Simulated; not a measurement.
**BeSe (F-43m): how the settings move a single-point run**

How sensitive is a single-point run of BeSe (F-43m) to its settings? A reference run comes first, then three runs with altered input.

Program: an electronic-structure code. Level of theory: reference: DFT PBE, scalar-relativistic, plane waves, PAW. These are calculated values, not measurements.

### 1 The starting structure

It takes space group F-43m (No. 216, cubic). The conventional cell has a = 5.070 Å, b = 5.070 Å, c = 5.070 Å, α = 90.00°, β = 90.00°, γ = 90.00°. Be (site symmetry -43m) has 4 Se at 2.20 Å in its first shell of neighbours. Se (site symmetry -43m) has 4 Be at 2.20 Å in its first shell of neighbours.

As a file:

```cif
data_structure
_symmetry_space_group_name_H-M 'P 1'
_symmetry_Int_Tables_number 1
_cell_length_a 3.5850
_cell_length_b 3.5850
_cell_length_c 3.5850
_cell_angle_alpha 60.000
_cell_angle_beta 60.000
_cell_angle_gamma 60.000
_cell_volume 32.58
loop_
_atom_site_label
_atom_site_type_symbol
_atom_site_fract_x
_atom_site_fract_y
_atom_site_fract_z
_atom_site_occupancy
Be1 Be 0.00000 0.00000 0.00000 1
Se1 Se 0.75000 0.75000 0.75000 1
```

### 2 The reference run

input.yaml

```yaml
crystal:
  lattice:
    - [0.0, 2.535001018, 2.535001018]
    - [2.535001018, 0.0, 2.535001018]
    - [2.535001018, 2.535001018, 0.0]
  atoms:
    - { symbol: Be, position: [0.0, 0.0, 0.0] }
    - { symbol: Se, position: [0.75, 0.75, 0.75] }
basis:
  ecutwfc: 420
  ecutrho_ratio: 4
kpoints:
  mp_grid: { grid: [8, 8, 8] }
hamiltonian:
  xc: pbe
scf:
  occupations: { method: gaussian, width: 0.05 }
output:
  forces: true
  stress: true
  eigenvalues: true
```

Run with:

```bash
$ dft run input.yaml --threads 4 --pin off --max-ram 8192MiB --backend cpu --events-out ev --progress --plain --runs-dir out
```

The main lines of its log:

```text
[...]
Basis set: ecut = 420 eV, 609 PW (Γ), exchange–correlation on 48×48×48 points (8 copies of the dense FFT grid, shifted against one another)
[...]
k-points: 29 of 512 (time reversal used)
[...]
SCF iter   1: F=—  HF=-5563.403517 eV  |F-HF|=—  |Δ(HF+E_count)|=         —  Δρ=5.20e-4  dr2=6.26e-5  ethr=1.77e-3  ⟨swp⟩=6.0  Hψ=2295  notcnv=0
preconditioner: auto → none  [insulator: Δε(μ)=2.533 eV  Ē_g=12.417 eV  σ=0.050 eV  W_gap=1.00  n_scr=8 (ndim 8)  ℏωp=18.4 eV  f_vac=0.008  D(μ)=0.00/eV (n_scr^D=0)  ε∞_Penn≈3.2]
SCF iter   2: F=—  HF=-5563.403507 eV  |F-HF|=—  |Δ(HF+E_count)|=   9.71e-6  Δρ=3.90e-4  dr2=5.63e-5  ethr=3.48e-7  ⟨swp⟩=2.0  Hψ=868  notcnv=0
[...]
SCF iter   5: F=-5563.403515 eV  HF=-5563.403515 eV  |F-HF|=7.93e-8  |Δ(HF+E_count)|=   4.30e-7  Δρ=1.40e-5  dr2=8.12e-8  ethr=5.29e-9  ⟨swp⟩=2.8  Hψ=603  notcnv=0
SCF iter   6: F=-5563.403515 eV  HF=-5563.403515 eV  |F-HF|=6.00e-9  |Δ(HF+E_count)|=   1.87e-8  Δρ=3.68e-6  dr2=6.30e-9  ethr=4.51e-10  ⟨swp⟩=2.3  Hψ=1342  notcnv=0
[...]
SCF converged after 6 iterations
Free energy (F): -5563.403515 eV
[...]
E sigma→0 (E₀):  -5563.403515 eV
Fermi energy:    8.825079 eV
[...]
  P = ⅓ Tr σ = 5.3630 GPa (53.630 kbar)
[...]
```

Run time: 0.51 s. Hardware: 4 threads of Arm Neoverse V1, shared host; peak memory 0.29 GiB.

### 3 Changed: dr2_threshold 1.0e-08

Changes to input.yaml since step 2:

```diff
@@ -17,2 +17,3 @@
   occupations: { method: gaussian, width: 0.05 }
+  convergence: { dr2_threshold: 1.0e-08 }
 output:
@@ -20,2 +21 @@
   stress: true
-  eigenvalues: true
```

Run with:

```bash
$ dft run input.yaml --threads 4 --pin off --max-ram 8192MiB --backend cpu --events-out ev --progress --plain --runs-dir out
```

The log of the run (excerpt; [...] marks lines left out):

```text
Warning: output.stress: scf.convergence.dr2_threshold = 1e-8 eV is looser than the 2e-10 eV advised for a printed stress (1e-10 eV for each atom of the cell: 2). What an SCF threshold leaves in a stress goes as its square root, and in the free energy as the threshold itself, and one [...]
Warning: RAYON_NUM_THREADS=4 ignored (pool sized by the plan → 4); use --threads N
[...]
Pseudopotentials: kind: paw
Pseudopotential: Be, paw, valence charge 2, recommended cutoff 420 eV (normal), Be.paw
Pseudopotential: Se, paw, valence charge 16, recommended cutoff 420 eV (normal), Se.paw
Functional definition: PBE
[...]
Crystal: 2 atoms, lattice volume = 32.581 Å³
Basis set: ecut = 420 eV, 609 PW (Γ), exchange–correlation on 48×48×48 points (8 copies of the dense FFT grid, shifted against one another)
Bands: 13, of which v1, the nominal top of the filled ones, is band 9 counted from 1 (8 counted from 0)
Symmetry: 24 space group operations
Space group: F-43m (ITA 216), of the structure as read, at distance tolerance 3.2e-5 Å
k-points: 29 of 512 (time reversal used)
[...]
SCF iter   1: F=—  HF=-5563.403517 eV  |F-HF|=—  |Δ(HF+E_count)|=         —  Δρ=5.20e-4  dr2=6.26e-5  ethr=1.77e-3  ⟨swp⟩=6.0  Hψ=2295  notcnv=0
[...]
SCF iter   6: F=-5563.403515 eV  HF=-5563.403515 eV  |F-HF|=6.00e-9  |Δ(HF+E_count)|=   1.88e-8  Δρ=3.68e-6  dr2=6.30e-9  ethr=5.56e-11  ⟨swp⟩=2.7  Hψ=1431  notcnv=0
[...]
SCF converged after 6 iterations
Free energy (F): -5563.403515 eV
[...]
E sigma→0 (E₀):  -5563.403515 eV
Fermi energy:    8.825079 eV
[...]
--- Forces (eV/Å), atoms counted from 1 ---
  atom   1  Be    -0.00000000     0.00000000     0.00000000
  atom   2  Se     0.00000000     0.00000000     0.00000000
[...]
--- Stress (GPa, compression-positive) ---
        5.363030       0.000000      -0.000000
        0.000000       5.363030       0.000000
       -0.000000       0.000000       5.363030
  P = ⅓ Tr σ = 5.3630 GPa (53.630 kbar)
```

It took 0.51 s on 4 threads of Arm Neoverse V1, shared host; peak memory 0.29 GiB.

Energy and cycle count are those of the reference, so the change (convergence setting) left the result and the number of cycles as they were.

### 4 Variant: starting moments, chi_scale 0.1, spin_polarized true

input.yaml

```yaml
crystal:
  lattice:
    - [0.0, 2.535001018, 2.535001018]
    - [2.535001018, 0.0, 2.535001018]
    - [2.535001018, 2.535001018, 0.0]
  atoms:
    - { symbol: Be, position: [0.0, 0.0, 0.0], spin: -4.0 }
    - { symbol: Se, position: [0.75, 0.75, 0.75], spin: -4.0 }
basis:
  ecutwfc: 420
  ecutrho_ratio: 4
kpoints:
  mp_grid: { grid: [8, 8, 8] }
hamiltonian:
  xc: pbe
scf:
  occupations: { method: gaussian, width: 0.05 }
  initial_density: { chi_scale: 0.1 }
output:
  forces: true
  stress: true
magnetization:
  spin_polarized: true
```

Run with:

```bash
$ dft run input.yaml --threads 4 --pin off --max-ram 8192MiB --backend cpu --events-out ev --progress --plain --runs-dir out
```

The log of the run (excerpt; [...] marks lines left out):

```text
Warning: RAYON_NUM_THREADS=4 ignored (pool sized by the plan → 4); use --threads N
[...]
Pseudopotentials: kind: paw
Pseudopotential: Be, paw, valence charge 2, recommended cutoff 420 eV (normal), Be.paw
Pseudopotential: Se, paw, valence charge 16, recommended cutoff 420 eV (normal), Se.paw
Functional definition: PBE
[...]
Crystal: 2 atoms, lattice volume = 32.581 Å³
Basis set: ecut = 420 eV, 609 PW (Γ), exchange–correlation on 48×48×48 points (8 copies of the dense FFT grid, shifted against one another)
Bands: 17, of which v1, the nominal top of the filled ones, is band 9 counted from 1 (8 counted from 0)
Symmetry: 24 space group operations
Space group: F-43m (ITA 216), of the structure as read, at distance tolerance 3.2e-5 Å
Magnetic group: BNS 216.74 (UNI 1576), of the structure as read, at distance tolerance 3.2e-5 Å
k-points: 29 of 512 (time reversal used)
[...]
Starting moments: Σ|m| = 8 μB on 2 of 2 sites
[...]
WARN: the starting moments were not kept: the SCF closed with an absolute magnetisation of 1.2e-6 μB, where they sum to 8 μB in size (2 sites). That is at most 0.1 of that sum. Measured as dr2_m measures the in/out step, that magnetisation stands 2.7e-13 eV from none, at or under the [...]
SCF converged after 14 iterations
Magnetization: 0.0000 μB (9.0000 up, 9.0000 down)
Absolute magnetization: 0.0000 μB (∫|ρ↑−ρ↓|, with the PAW one-centre terms)
Spin contamination: 0.0000 ħ² per cell (⟨S²⟩ above its minimum at these occupations)
Per-site moments (μB) at R_I (Å): [(2.1023934392011914e-7, 0.9055923030855578), (-2.9759446384300684e-7, 0.9055923030855578)]
Free energy (F): -5563.403515 eV
[...]
E sigma→0 (E₀):  -5563.403515 eV
Fermi energy:    8.825085 eV
[...]
--- Forces (eV/Å), atoms counted from 1 ---
  atom   1  Be    -0.00000000     0.00000000    -0.00000000
  atom   2  Se     0.00000000    -0.00000000    -0.00000000
[...]
--- Stress (GPa, compression-positive) ---
        5.362909       0.000000      -0.000000
        0.000000       5.362909       0.000000
       -0.000000       0.000000       5.362909
  P = ⅓ Tr σ = 5.3629 GPa (53.629 kbar)
```

Wall time 1.5 s (4 threads of Arm Neoverse V1, shared host); peak memory 0.3 GiB.

With the changed spin polarisation and start the energy stays within 0.5 meV/atom: no moment survives, so both runs end on the same non-magnetic state.

### 5 Variant: xc lda

Changes to input.yaml since step 2:

```diff
@@ -14,3 +14,3 @@
 hamiltonian:
-  xc: pbe
+  xc: lda
 scf:
@@ -20,2 +20 @@
   stress: true
-  eigenvalues: true
```

Run with:

```bash
$ dft run input.yaml --threads 4 --pin off --max-ram 8192MiB --backend cpu --events-out ev --progress --plain --runs-dir out
```

The log of the run (excerpt; [...] marks lines left out):

```text
Warning: RAYON_NUM_THREADS=4 ignored (pool sized by the plan → 4); use --threads N
[...]
Pseudopotentials: kind: paw
Pseudopotential: Be, paw, valence charge 2, recommended cutoff 420 eV (normal), Be.paw
Pseudopotential: Se, paw, valence charge 16, recommended cutoff 420 eV (normal), Se.paw
Functional definition: SPW92
[...]
Crystal: 2 atoms, lattice volume = 32.581 Å³
Basis set: ecut = 420 eV, 609 PW (Γ)
Bands: 13, of which v1, the nominal top of the filled ones, is band 9 counted from 1 (8 counted from 0)
Symmetry: 24 space group operations
Space group: F-43m (ITA 216), of the structure as read, at distance tolerance 3.2e-5 Å
k-points: 29 of 512 (time reversal used)
[...]
SCF iter   1: F=—  HF=-5473.136794 eV  |F-HF|=—  |Δ(HF+E_count)|=         —  Δρ=4.64e-3  dr2=3.86e-3  ethr=1.77e-3  ⟨swp⟩=6.0  Hψ=2282  notcnv=0
[...]
SCF iter   6: F=-5473.135655 eV  HF=-5473.135655 eV  |F-HF|=3.05e-10  |Δ(HF+E_count)|=   5.36e-9  Δρ=1.45e-6  dr2=3.91e-10  ethr=1.09e-10  ⟨swp⟩=2.0  Hψ=1271  notcnv=0
[...]
SCF converged after 6 iterations
Free energy (F): -5473.135655 eV
[...]
E sigma→0 (E₀):  -5473.135655 eV
Fermi energy:    8.502597 eV
[...]
--- Forces (eV/Å), atoms counted from 1 ---
  atom   1  Be    -0.00000000     0.00000000    -0.00000000
  atom   2  Se     0.00000000     0.00000000     0.00000000
[...]
--- Stress (GPa, compression-positive) ---
        0.581594      -0.000000      -0.000000
       -0.000000       0.581594       0.000000
       -0.000000       0.000000       0.581594
  P = ⅓ Tr σ = 0.5816 GPa (5.816 kbar)
```

Wall time 0.53 s (4 threads of Arm Neoverse V1, shared host); peak memory 0.29 GiB.

After a change of functional the difference of the totals has no physical meaning; the pressure goes from 5.4 to 0.6 GPa and the gap on the mesh goes from 2.54 to 2.39 eV. At this fixed cell a lower pressure means that this functional prefers a smaller volume than the reference.

### 6 Comparison

| run | ending | energy change | pressure (GPa) | gap (eV) | force (eV/Å) | cycles | time |
| --- | --- | --- | --- | --- | --- | --- | --- |
| reference | converged | 0 | 5.4 | 2.54 | 0.00 | 6 | 0.51 s |
| 1: dr2_threshold 1.0e-08 | converged | 0.0 meV/atom | 5.4 | 2.54 | 0.00 | 6 | 0.51 s |
| 2: starting moments, chi_scale 0.1, spin_polarized true | converged | 0.0 meV/atom | 5.4 | 2.54 | 0.00 | 14 | 1.5 s |
| 3: xc lda | converged | not comparable | 0.6 | 2.39 | 0.00 | 6 | 0.53 s |

Residual by cycle in the longest SCF loop of each run; runs are numbered as in the table. The quantity is the density residual dr2, in eV.

| cycle | reference | run 1 | run 2 | run 3 |
| --- | --- | --- | --- | --- |
| 1 | 6.3e-5 | 6.3e-5 | 0.485 | 0.00386 |
| 2 | 5.6e-5 | 5.6e-5 | 0.204 | 4.5e-4 |
| 3 | 1.8e-6 | 1.8e-6 | 0.00283 | 8.4e-5 |
| 5 | 8.1e-8 | 8.1e-8 | 2.9e-5 | 2.0e-8 |
| 6 | 6.3e-9 | 6.3e-9 | 2.1e-5 | 3.9e-10 |
| 7 | - | - | 1.5e-5 | - |
| 8 | - | - | 7.6e-6 | - |
| 9 | - | - | 2.8e-6 | - |
| 10 | - | - | 4.7e-6 | - |
| 12 | - | - | 1.6e-9 | - |
| 13 | - | - | 1.1e-10 | - |
| 14 | - | - | 2.9e-13 | - |

**Reading.** Of the converged runs whose energies compare with the reference's, none moves it noticeably. The pressure spans 0.6 to 5.4 GPa over the reference and the converged variants. The gap spans 2.39 to 2.54 eV over the reference and the converged variants.

The gaps are Kohn-Sham values of a semilocal functional, not quasiparticle or optical gaps. Such gaps usually fall short of the measured ones.
